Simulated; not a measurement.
MoRh: the effect of functional

MoRh:

```
CELL_PARAMETERS angstrom
2.85026 0.00000 0.00000
-1.42513 2.46840 0.00000
0.00000 0.00000 4.52440
ATOMIC_POSITIONS crystal
Rh 0.33333 0.66667 0.00000
Mo 0.00000 0.00000 0.50000
```

The cell comes from a database or a generator and needn't be the stable form of this composition.

The cell isn't the ideal one: volume scaled by 1.06.

Alike in all runs:

* Program: an electronic-structure code
* Task: single point
* Potentials or basis: all-electron LAPW, scalar-relativistic
* Basis error allowed: 0.001 eV/atom
* k mesh: 11 × 11 × 6
* Occupations: fermi-dirac, width 0.05 eV
* Spin: no spin polarisation

One run gave: pressure -28.7 GPa. Which functional did it use?
A. r2SCAN
B. LDA
C. PBEsol

B.

```csv
functional,cutoff,pressure (GPa)
LDA,245 eV (chosen from the basis error),-28.7
PBEsol,246 eV (chosen from the basis error),-24.1
r2SCAN,246 eV (chosen from the basis error),-20.6
```

Timing: 3 timed runs behind this (inputs of 2 atoms) needed 79 to 84 s of wall time each, on one thread of Intel Xeon at 2.5 GHz (Skylake/Cascade Lake). The hosts were shared, and the program was a development build.
